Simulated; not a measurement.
**SiGeS (triplet): PBE, BLYP, r2SCAN, PBE0, B3LYP over vertical spin and charge gaps and displaced geometries, cc-pVDZ**

How well do these functionals follow the top wave-function level for SiGeS (triplet) over vertical spin and charge gaps and displaced geometries?

The runs use an electronic-structure code, Gaussian basis; cc-pVDZ, all electrons in the functionals.

The runs, in order: PBE, BLYP, r2SCAN, PBE0, B3LYP, at charge 0, triplet; charge 0, singlet; charge 0, quintet; charge 1, doublet; charge 1, quartet; displaced geometry v1; displaced geometry v2 (not every functional at every point).

26 further runs of the same task are left out: 2 for a known fault of the program, 12 that didn't finish, 12 set aside as unsound or not needed.

### Step 1. The system

The geometry is a PBE0/def2-TZVP stationary point (not a proven minimum). No spin-orbit coupling is included. The filled d shell of Ge may be among the frozen orbitals whatever the setting's name suggests; the logs give the count.

3 atoms, charge 0, spin multiplicity 3.

Atoms are counted from 1 here; the program's logs count them from 0.

Bond lengths: Ge1–Si2 2.313 Å, Si2–S3 1.935 Å. Angles: Ge1–Si2–S3 180.0°.

No dispersion term is added. B3LYP takes the VWN-RPA correlation.

The geometry shown and the zero of energy belong to the point charge 0, triplet. The yardstick, UCCSDT(Q), and other wave-function levels (R restricted, U unrestricted, valence and pair active spaces) come from earlier runs.

### Step 2. PBE, charge 0, triplet

Contents of in.yaml:

```yaml
crystal:
  periodic: [false, false, false]
  atoms:
    - {symbol: Ge, position_ang: [0.000000, 0.000000, 2.186933]}
    - {symbol: Si, position_ang: [0.000000, 0.000000, -0.125967]}
    - {symbol: S, position_ang: [0.000000, 0.000000, -2.060967]}
basis:
  gaussian: {orbitals: cc-pVDZ}
magnetization: {spin_polarized: true, initial_magnetization: 2}
hamiltonian: {xc: {name: PBE}}
output: {orbitals: {seedname: orbitals}}
```

Launch:

```sh
> dft run in.yaml --threads 1 --pin off --events-out ev --progress --plain --max-ram 2393MiB
```

The program printed (excerpt; [...] marks lines left out):

```text
Functional definition: PBE
  name "PBE"
  cite "Perdew, Burke & Ernzerhof, Phys. Rev. Lett. 77, 3865 (1996) doi:10.1103/PhysRevLett.77.3865"
  parent pbe
[...]
706 factors; integrals over basis functions are off by at most 7.8e-4 eV
[...]
mean field -75212.72716556 eV, -2764.0167423167 hartree, gradient 2.4e-5 eV, S^2 2.003151; 0 other end points of the search recorded, 0 dependent functions left out
reference -75212.72719500 eV, -2764.0167433988 hartree; 32, 30 occupied and 31, 33 virtual orbitals, 706 factors
Total energy: -75212.72719500 eV, -2764.0167433988 hartree
```

Wall time 4.4 s (1 thread of Arm Neoverse N1, shared host).

From the report: ⟨S²⟩ of the determinant 2.003 (pure triplet: 2.00).

### Step 3. PBE, charge 0, singlet

Edit in.yaml of step 2 so:

```diff
@@ -8,3 +8,3 @@
   gaussian: {orbitals: cc-pVDZ}
-magnetization: {spin_polarized: true, initial_magnetization: 2}
+magnetization: {spin_polarized: true, initial_magnetization: 0}
 hamiltonian: {xc: {name: PBE}}
```

Same command.

The program printed (excerpt; [...] marks lines left out):

```text
Functional definition: PBE
  name "PBE"
  cite "Perdew, Burke & Ernzerhof, Phys. Rev. Lett. 77, 3865 (1996) doi:10.1103/PhysRevLett.77.3865"
  parent pbe
[...]
706 factors; integrals over basis functions are off by at most 7.8e-4 eV
[...]
mean field -75212.52293223 eV, -2764.0092368802 hartree, gradient 1.2e-5 eV, S^2 1.003541; 8 other end points of the search recorded, 0 dependent functions left out
reference -75212.52296056 eV, -2764.0092379214 hartree; 31, 31 occupied and 32, 32 virtual orbitals, 706 factors
Total energy: -75212.52296056 eV, -2764.0092379214 hartree
```

Wall time 28 s (1 thread of Arm Neoverse N1, shared host).

From the report: ⟨S²⟩ of the determinant 1.004 (pure singlet: 0.00). The determinant is far from a pure spin state, so its energy mixes those of several spin states (harmless only where they are near-degenerate, as at dissociation).

From charge 0, triplet: +204.2 meV.

### Step 4. PBE, charge 0, quintet

Edit in.yaml of step 3 so:

```diff
@@ -8,3 +8,3 @@
   gaussian: {orbitals: cc-pVDZ}
-magnetization: {spin_polarized: true, initial_magnetization: 0}
+magnetization: {spin_polarized: true, initial_magnetization: 4}
 hamiltonian: {xc: {name: PBE}}
```

Launched as before.

The program printed (excerpt; [...] marks lines left out):

```text
Functional definition: PBE
  name "PBE"
  cite "Perdew, Burke & Ernzerhof, Phys. Rev. Lett. 77, 3865 (1996) doi:10.1103/PhysRevLett.77.3865"
  parent pbe
[...]
706 factors; integrals over basis functions are off by at most 7.8e-4 eV
[...]
mean field -75208.47112027 eV, -2763.8603355371 hartree, gradient 8.5e-6 eV, S^2 6.004481; 13 other end points of the search recorded, 0 dependent functions left out
reference -75208.47115081 eV, -2763.8603366597 hartree; 33, 29 occupied and 30, 34 virtual orbitals, 706 factors
Total energy: -75208.47115081 eV, -2763.8603366597 hartree
```

It took 54 s on 1 thread of Arm Neoverse N1, shared host.

From the report: ⟨S²⟩ of the determinant 6.004 (pure quintet: 6.00).

From charge 0, triplet: +4256.0 meV.

### Step 5. PBE, charge 1, doublet

Edit in.yaml of step 4 so:

```diff
@@ -8,3 +8,4 @@
   gaussian: {orbitals: cc-pVDZ}
-magnetization: {spin_polarized: true, initial_magnetization: 4}
+total_charge: 1
+magnetization: {spin_polarized: true, initial_magnetization: 1}
 hamiltonian: {xc: {name: PBE}}
```

Same command.

The program printed (excerpt; [...] marks lines left out):

```text
Functional definition: PBE
  name "PBE"
  cite "Perdew, Burke & Ernzerhof, Phys. Rev. Lett. 77, 3865 (1996) doi:10.1103/PhysRevLett.77.3865"
  parent pbe
[...]
706 factors; integrals over basis functions are off by at most 7.8e-4 eV
[...]
mean field -75204.57068683 eV, -2763.7169972521 hartree, gradient 2.7e-5 eV, S^2 0.753247; 8 other end points of the search recorded, 0 dependent functions left out
reference -75204.57071693 eV, -2763.7169983583 hartree; 31, 30 occupied and 32, 33 virtual orbitals, 706 factors
Total energy: -75204.57071693 eV, -2763.7169983583 hartree
```

It took 18 s on 1 thread of Arm Neoverse N1, shared host.

From the report: ⟨S²⟩ of the determinant 0.753 (pure doublet: 0.75).

From charge 0, triplet: +8156.5 meV.

### Step 6. PBE, charge 1, quartet

Edit in.yaml of step 5 so:

```diff
@@ -9,3 +9,3 @@
 total_charge: 1
-magnetization: {spin_polarized: true, initial_magnetization: 1}
+magnetization: {spin_polarized: true, initial_magnetization: 3}
 hamiltonian: {xc: {name: PBE}}
```

Same command.

The program printed (excerpt; [...] marks lines left out):

```text
Functional definition: PBE
  name "PBE"
  cite "Perdew, Burke & Ernzerhof, Phys. Rev. Lett. 77, 3865 (1996) doi:10.1103/PhysRevLett.77.3865"
  parent pbe
[...]
706 factors; integrals over basis functions are off by at most 7.8e-4 eV
[...]
mean field -75202.84542318 eV, -2763.6535949824 hartree, gradient 9.3e-6 eV, S^2 3.754833; 14 other end points of the search recorded, 0 dependent functions left out
reference -75202.84545410 eV, -2763.6535961188 hartree; 32, 29 occupied and 31, 34 virtual orbitals, 706 factors
Total energy: -75202.84545410 eV, -2763.6535961188 hartree
```

Wall time 32 s (1 thread of Arm Neoverse N1, shared host).

From the report: ⟨S²⟩ of the determinant 3.755 (pure quartet: 3.75).

From charge 0, triplet: +9881.7 meV.

### Step 7. PBE, displaced geometry v1

Contents of in.yaml:

```yaml
crystal:
  periodic: [false, false, false]
  atoms:
    - {symbol: Ge, position_ang: [-0.015433, -0.009008, 2.208573]}
    - {symbol: Si, position_ang: [-0.016266, -0.025151, -0.115480]}
    - {symbol: S, position_ang: [0.031698, 0.034159, -2.093093]}
basis:
  gaussian: {orbitals: cc-pVDZ}
magnetization: {spin_polarized: true, initial_magnetization: 2}
hamiltonian: {xc: {name: PBE}}
output: {orbitals: {seedname: orbitals}}
```

Launched as before.

The program printed (excerpt; [...] marks lines left out):

```text
Functional definition: PBE
  name "PBE"
  cite "Perdew, Burke & Ernzerhof, Phys. Rev. Lett. 77, 3865 (1996) doi:10.1103/PhysRevLett.77.3865"
  parent pbe
[...]
706 factors; integrals over basis functions are off by at most 7.7e-4 eV
[...]
mean field -75212.76078213 eV, -2764.0179777031 hartree, gradient 6.7e-5 eV, S^2 2.003225; 0 other end points of the search recorded, 0 dependent functions left out
reference -75212.76081163 eV, -2764.0179787870 hartree; 32, 30 occupied and 31, 33 virtual orbitals, 706 factors
Total energy: -75212.76081163 eV, -2764.0179787870 hartree
```

It took 4.2 s on 1 thread of Arm Neoverse N1, shared host.

From the report: ⟨S²⟩ of the determinant 2.003 (pure triplet: 2.00).

From charge 0, triplet: -33.6 meV.

### Step 8. PBE, displaced geometry v2

Contents of in.yaml:

```yaml
crystal:
  periodic: [false, false, false]
  atoms:
    - {symbol: Ge, position_ang: [0.084376, 0.005225, 2.181931]}
    - {symbol: Si, position_ang: [-0.080498, 0.013599, -0.119375]}
    - {symbol: S, position_ang: [-0.003878, -0.018825, -2.062556]}
basis:
  gaussian: {orbitals: cc-pVDZ}
magnetization: {spin_polarized: true, initial_magnetization: 2}
hamiltonian: {xc: {name: PBE}}
output: {orbitals: {seedname: orbitals}}
```

The command is unchanged.

The program printed (excerpt; [...] marks lines left out):

```text
Functional definition: PBE
  name "PBE"
  cite "Perdew, Burke & Ernzerhof, Phys. Rev. Lett. 77, 3865 (1996) doi:10.1103/PhysRevLett.77.3865"
  parent pbe
[...]
706 factors; integrals over basis functions are off by at most 7.8e-4 eV
[...]
mean field -75212.73221932 eV, -2764.0169280391 hartree, gradient 7.3e-5 eV, S^2 2.003197; 0 other end points of the search recorded, 0 dependent functions left out
reference -75212.73224881 eV, -2764.0169291228 hartree; 32, 30 occupied and 31, 33 virtual orbitals, 706 factors
Total energy: -75212.73224881 eV, -2764.0169291228 hartree
```

It took 4.2 s on 1 thread of Arm Neoverse N1, shared host.

From the report: ⟨S²⟩ of the determinant 2.003 (pure triplet: 2.00).

From charge 0, triplet: -5.1 meV.

### Step 9. BLYP, charge 0, triplet

Contents of in.yaml:

```yaml
crystal:
  periodic: [false, false, false]
  atoms:
    - {symbol: Ge, position_ang: [0.000000, 0.000000, 2.186933]}
    - {symbol: Si, position_ang: [0.000000, 0.000000, -0.125967]}
    - {symbol: S, position_ang: [0.000000, 0.000000, -2.060967]}
basis:
  gaussian: {orbitals: cc-pVDZ}
magnetization: {spin_polarized: true, initial_magnetization: 2}
hamiltonian: {xc: {name: BLYP}}
```

The command is unchanged.

The program printed (excerpt; [...] marks lines left out):

```text
Functional definition: BLYP
  name "BLYP"
  cite "Becke, Phys. Rev. A 38, 3098 (1988) doi:10.1103/PhysRevA.38.3098"
  cite "Lee, Yang & Parr, Phys. Rev. B 37, 785 (1988) doi:10.1103/PhysRevB.37.785"
[...]
706 factors; integrals over basis functions are off by at most 7.8e-4 eV
[...]
mean field -75231.50133757 eV, -2764.7066804126 hartree, gradient 7.9e-5 eV, S^2 2.002344; 0 other end points of the search recorded, 0 dependent functions left out
reference -75231.50161423 eV, -2764.7066905796 hartree; 32, 30 occupied and 31, 33 virtual orbitals, 706 factors
Total energy: -75231.50161423 eV, -2764.7066905796 hartree
```

Run time: 4.1 s. Hardware: 1 thread of Arm Neoverse N1, shared host.

From the report: ⟨S²⟩ of the determinant 2.002 (pure triplet: 2.00).

### Step 10. BLYP, charge 0, singlet

Edit in.yaml of step 9 so:

```diff
@@ -8,3 +8,3 @@
   gaussian: {orbitals: cc-pVDZ}
-magnetization: {spin_polarized: true, initial_magnetization: 2}
+magnetization: {spin_polarized: true, initial_magnetization: 0}
 hamiltonian: {xc: {name: BLYP}}
```

Launched as before.

The program printed (excerpt; [...] marks lines left out):

```text
Functional definition: BLYP
  name "BLYP"
  cite "Becke, Phys. Rev. A 38, 3098 (1988) doi:10.1103/PhysRevA.38.3098"
  cite "Lee, Yang & Parr, Phys. Rev. B 37, 785 (1988) doi:10.1103/PhysRevB.37.785"
[...]
706 factors; integrals over basis functions are off by at most 7.8e-4 eV
[...]
mean field -75231.35583827 eV, -2764.7013334118 hartree, gradient 4.1e-5 eV, S^2 1.002564; 9 other end points of the search recorded, 0 dependent functions left out
reference -75231.35611355 eV, -2764.7013435282 hartree; 31, 31 occupied and 32, 32 virtual orbitals, 706 factors
Total energy: -75231.35611355 eV, -2764.7013435282 hartree
```

Run time: 28 s. Hardware: 1 thread of Arm Neoverse N1, shared host.

From the report: ⟨S²⟩ of the determinant 1.003 (pure singlet: 0.00). The determinant is far from a pure spin state, so its energy mixes those of several spin states (harmless only where they are near-degenerate, as at dissociation).

From charge 0, triplet: +145.5 meV.

### Step 11. BLYP, charge 1, quartet

Edit in.yaml of step 10 so:

```diff
@@ -8,3 +8,4 @@
   gaussian: {orbitals: cc-pVDZ}
-magnetization: {spin_polarized: true, initial_magnetization: 0}
+total_charge: 1
+magnetization: {spin_polarized: true, initial_magnetization: 3}
 hamiltonian: {xc: {name: BLYP}}
```

Same command.

The program printed (excerpt; [...] marks lines left out):

```text
Functional definition: BLYP
  name "BLYP"
  cite "Becke, Phys. Rev. A 38, 3098 (1988) doi:10.1103/PhysRevA.38.3098"
  cite "Lee, Yang & Parr, Phys. Rev. B 37, 785 (1988) doi:10.1103/PhysRevB.37.785"
[...]
706 factors; integrals over basis functions are off by at most 7.8e-4 eV
[...]
mean field -75221.77741440 eV, -2764.3493328271 hartree, gradient 2.0e-6 eV, S^2 3.753224; 13 other end points of the search recorded, 0 dependent functions left out
reference -75221.77769377 eV, -2764.3493430937 hartree; 32, 29 occupied and 31, 34 virtual orbitals, 706 factors
Total energy: -75221.77769377 eV, -2764.3493430937 hartree
```

It took 29 s on 1 thread of Arm Neoverse N1, shared host.

From the report: ⟨S²⟩ of the determinant 3.753 (pure quartet: 3.75).

From charge 0, triplet: +9723.9 meV.

### Step 12. BLYP, displaced geometry v1

Contents of in.yaml:

```yaml
crystal:
  periodic: [false, false, false]
  atoms:
    - {symbol: Ge, position_ang: [-0.015433, -0.009008, 2.208573]}
    - {symbol: Si, position_ang: [-0.016266, -0.025151, -0.115480]}
    - {symbol: S, position_ang: [0.031698, 0.034159, -2.093093]}
basis:
  gaussian: {orbitals: cc-pVDZ}
magnetization: {spin_polarized: true, initial_magnetization: 2}
hamiltonian: {xc: {name: BLYP}}
```

The command is unchanged.

The program printed (excerpt; [...] marks lines left out):

```text
Functional definition: BLYP
  name "BLYP"
  cite "Becke, Phys. Rev. A 38, 3098 (1988) doi:10.1103/PhysRevA.38.3098"
  cite "Lee, Yang & Parr, Phys. Rev. B 37, 785 (1988) doi:10.1103/PhysRevB.37.785"
[...]
706 factors; integrals over basis functions are off by at most 7.7e-4 eV
[...]
mean field -75231.55122081 eV, -2764.7085135879 hartree, gradient 5.4e-5 eV, S^2 2.002462; 0 other end points of the search recorded, 0 dependent functions left out
reference -75231.55149821 eV, -2764.7085237820 hartree; 32, 30 occupied and 31, 33 virtual orbitals, 706 factors
Total energy: -75231.55149821 eV, -2764.7085237820 hartree
```

It took 4.1 s on 1 thread of Arm Neoverse N1, shared host.

From the report: ⟨S²⟩ of the determinant 2.002 (pure triplet: 2.00).

From charge 0, triplet: -49.9 meV.

### Step 13. BLYP, displaced geometry v2

Contents of in.yaml:

```yaml
crystal:
  periodic: [false, false, false]
  atoms:
    - {symbol: Ge, position_ang: [0.084376, 0.005225, 2.181931]}
    - {symbol: Si, position_ang: [-0.080498, 0.013599, -0.119375]}
    - {symbol: S, position_ang: [-0.003878, -0.018825, -2.062556]}
basis:
  gaussian: {orbitals: cc-pVDZ}
magnetization: {spin_polarized: true, initial_magnetization: 2}
hamiltonian: {xc: {name: BLYP}}
```

The command is unchanged.

The program printed (excerpt; [...] marks lines left out):

```text
Functional definition: BLYP
  name "BLYP"
  cite "Becke, Phys. Rev. A 38, 3098 (1988) doi:10.1103/PhysRevA.38.3098"
  cite "Lee, Yang & Parr, Phys. Rev. B 37, 785 (1988) doi:10.1103/PhysRevB.37.785"
[...]
706 factors; integrals over basis functions are off by at most 7.8e-4 eV
[...]
mean field -75231.50820840 eV, -2764.7069329109 hartree, gradient 2.5e-5 eV, S^2 2.002405; 0 other end points of the search recorded, 0 dependent functions left out
reference -75231.50848588 eV, -2764.7069431080 hartree; 32, 30 occupied and 31, 33 virtual orbitals, 706 factors
Total energy: -75231.50848588 eV, -2764.7069431080 hartree
```

Run time: 4.4 s. Hardware: 1 thread of Arm Neoverse N1, shared host.

From the report: ⟨S²⟩ of the determinant 2.002 (pure triplet: 2.00).

From charge 0, triplet: -6.9 meV.

### Step 14. r2SCAN, charge 0, triplet

Contents of in.yaml:

```yaml
crystal:
  periodic: [false, false, false]
  atoms:
    - {symbol: Ge, position_ang: [0.000000, 0.000000, 2.186933]}
    - {symbol: Si, position_ang: [0.000000, 0.000000, -0.125967]}
    - {symbol: S, position_ang: [0.000000, 0.000000, -2.060967]}
basis:
  gaussian: {orbitals: cc-pVDZ}
magnetization: {spin_polarized: true, initial_magnetization: 2}
hamiltonian: {xc: {name: r2SCAN}}
```

Launched as before.

The program printed (excerpt; [...] marks lines left out):

```text
Functional definition: r2SCAN
  name "r2SCAN"
  cite "Furness, Kaplan, Ning, Perdew & Sun, J. Phys. Chem. Lett. 11, 8208 (2020) doi:10.1021/acs.jpclett.0c02405"
  cite "Furness, Kaplan, Ning, Perdew & Sun, J. Phys. Chem. Lett. 11, 9248 (2020) doi:10.1021/acs.jpclett.0c03077"
  parent r2scan
[...]
706 factors; integrals over basis functions are off by at most 7.8e-4 eV
[...]
mean field -75228.01585438 eV, -2764.5785912680 hartree, gradient 5.1e-5 eV, S^2 2.008791; 0 other end points of the search recorded, 0 dependent functions left out
reference -75228.01586381 eV, -2764.5785916145 hartree; 32, 30 occupied and 31, 33 virtual orbitals, 706 factors
Total energy: -75228.01586381 eV, -2764.5785916145 hartree
```

Run time: 12 s. Hardware: 1 thread of Arm Neoverse N1, shared host.

From the report: ⟨S²⟩ of the determinant 2.009 (pure triplet: 2.00).

### Step 15. r2SCAN, charge 0, singlet

Edit in.yaml of step 14 so:

```diff
@@ -8,3 +8,4 @@
   gaussian: {orbitals: cc-pVDZ}
-magnetization: {spin_polarized: true, initial_magnetization: 2}
+magnetization: {spin_polarized: true, initial_magnetization: 0}
 hamiltonian: {xc: {name: r2SCAN}}
+output: {forces: true}
```

Same command.

The program printed:

```text
Functional definition: r2SCAN
  name "r2SCAN"
  cite "Furness, Kaplan, Ning, Perdew & Sun, J. Phys. Chem. Lett. 11, 8208 (2020) doi:10.1021/acs.jpclett.0c02405"
  cite "Furness, Kaplan, Ning, Perdew & Sun, J. Phys. Chem. Lett. 11, 9248 (2020) doi:10.1021/acs.jpclett.0c03077"
  parent r2scan
  parameter k0 = 0.174
  parameter k1 = 0.065
  parameter a1 = 4.9479
  exchange = r2scan_x(k0 = k0, k1 = k1, a1 = a1)
  correlation = r2scan_c
706 factors; integrals over basis functions are off by at most 7.8e-4 eV
mean field evaluation 1: about -75225.6965 eV, gradient 1.4e1 eV
mean field evaluation 2: about -75190.3424 eV, gradient 6.1e1 eV
mean field evaluation 4: about -75226.8374 eV, gradient 4.7e0 eV
mean field evaluation 8: about -75227.0562 eV, gradient 1.1e0 eV
mean field evaluation 16: about -75227.8357 eV, gradient 2.2e-5 eV
mean field evaluation 32: about -75227.8357 eV, gradient 3.5e-2 eV
mean field evaluation 64: about -75227.8357 eV, gradient 1.4e-3 eV
mean field evaluation 96: about -75226.9342 eV, gradient 3.0e0 eV
mean field evaluation 128: about -75227.6860 eV, gradient 9.7e-1 eV
mean field -75227.83568866 eV, -2764.5719702998 hartree, gradient 9.9e-6 eV, S^2 1.007954; 7 other end points of the search recorded, 0 dependent functions left out
the calculation of the forces begins
reference -75227.83569791 eV, -2764.5719706398 hartree; 31, 31 occupied and 32, 32 virtual orbitals, 706 factors
Total energy: -75227.83569791 eV, -2764.5719706398 hartree
Atom 0 at     0.000000     0.000000     2.186933 Å, force    -0.000000    -0.000000     0.110180 eV/Å
Atom 1 at     0.000000     0.000000    -0.125967 Å, force     0.000000     0.000000     0.855258 eV/Å
Atom 2 at     0.000000     0.000000    -2.060967 Å, force    -0.000000    -0.000000    -0.965438 eV/Å
Dipole moment:     0.000000    -0.000000     0.351669 e Å
```

Run time: 72 s. Hardware: 1 thread of Arm Neoverse N1, shared host.

From the report: ⟨S²⟩ of the determinant 1.008 (pure singlet: 0.00). The determinant is far from a pure spin state, so its energy mixes those of several spin states (harmless only where they are near-degenerate, as at dissociation).

From charge 0, triplet: +180.2 meV.

### Step 16. r2SCAN, charge 0, quintet

Edit in.yaml of step 15 so:

```diff
@@ -8,4 +8,3 @@
   gaussian: {orbitals: cc-pVDZ}
-magnetization: {spin_polarized: true, initial_magnetization: 0}
+magnetization: {spin_polarized: true, initial_magnetization: 4}
 hamiltonian: {xc: {name: r2SCAN}}
-output: {forces: true}
```

Launched as before.

The program printed (excerpt; [...] marks lines left out):

```text
Functional definition: r2SCAN
  name "r2SCAN"
  cite "Furness, Kaplan, Ning, Perdew & Sun, J. Phys. Chem. Lett. 11, 8208 (2020) doi:10.1021/acs.jpclett.0c02405"
  cite "Furness, Kaplan, Ning, Perdew & Sun, J. Phys. Chem. Lett. 11, 9248 (2020) doi:10.1021/acs.jpclett.0c03077"
  parent r2scan
[...]
706 factors; integrals over basis functions are off by at most 7.8e-4 eV
[...]
mean field -75223.80656238 eV, -2764.4239026402 hartree, gradient 2.1e-6 eV, S^2 6.009451; 24 other end points of the search recorded, 0 dependent functions left out
reference -75223.80657225 eV, -2764.4239030027 hartree; 33, 29 occupied and 30, 34 virtual orbitals, 706 factors
Total energy: -75223.80657225 eV, -2764.4239030027 hartree
```

Run time: 2.9 min. Hardware: 1 thread of Arm Neoverse N1, shared host.

From the report: ⟨S²⟩ of the determinant 6.009 (pure quintet: 6.00).

From charge 0, triplet: +4209.3 meV.

### Step 17. r2SCAN, charge 1, doublet

Edit in.yaml of step 16 so:

```diff
@@ -8,3 +8,4 @@
   gaussian: {orbitals: cc-pVDZ}
-magnetization: {spin_polarized: true, initial_magnetization: 4}
+total_charge: 1
+magnetization: {spin_polarized: true, initial_magnetization: 1}
 hamiltonian: {xc: {name: r2SCAN}}
```

The command is unchanged.

The program printed (excerpt; [...] marks lines left out):

```text
Functional definition: r2SCAN
  name "r2SCAN"
  cite "Furness, Kaplan, Ning, Perdew & Sun, J. Phys. Chem. Lett. 11, 8208 (2020) doi:10.1021/acs.jpclett.0c02405"
  cite "Furness, Kaplan, Ning, Perdew & Sun, J. Phys. Chem. Lett. 11, 9248 (2020) doi:10.1021/acs.jpclett.0c03077"
  parent r2scan
[...]
706 factors; integrals over basis functions are off by at most 7.8e-4 eV
[...]
mean field -75219.60706907 eV, -2764.2695741075 hartree, gradient 3.6e-5 eV, S^2 0.755381; 8 other end points of the search recorded, 0 dependent functions left out
reference -75219.60707888 eV, -2764.2695744678 hartree; 31, 30 occupied and 32, 33 virtual orbitals, 706 factors
Total energy: -75219.60707888 eV, -2764.2695744678 hartree
```

Run time: 48 s. Hardware: 1 thread of Arm Neoverse N1, shared host.

From the report: ⟨S²⟩ of the determinant 0.755 (pure doublet: 0.75).

From charge 0, triplet: +8408.8 meV.

[end of part 1 of 3]
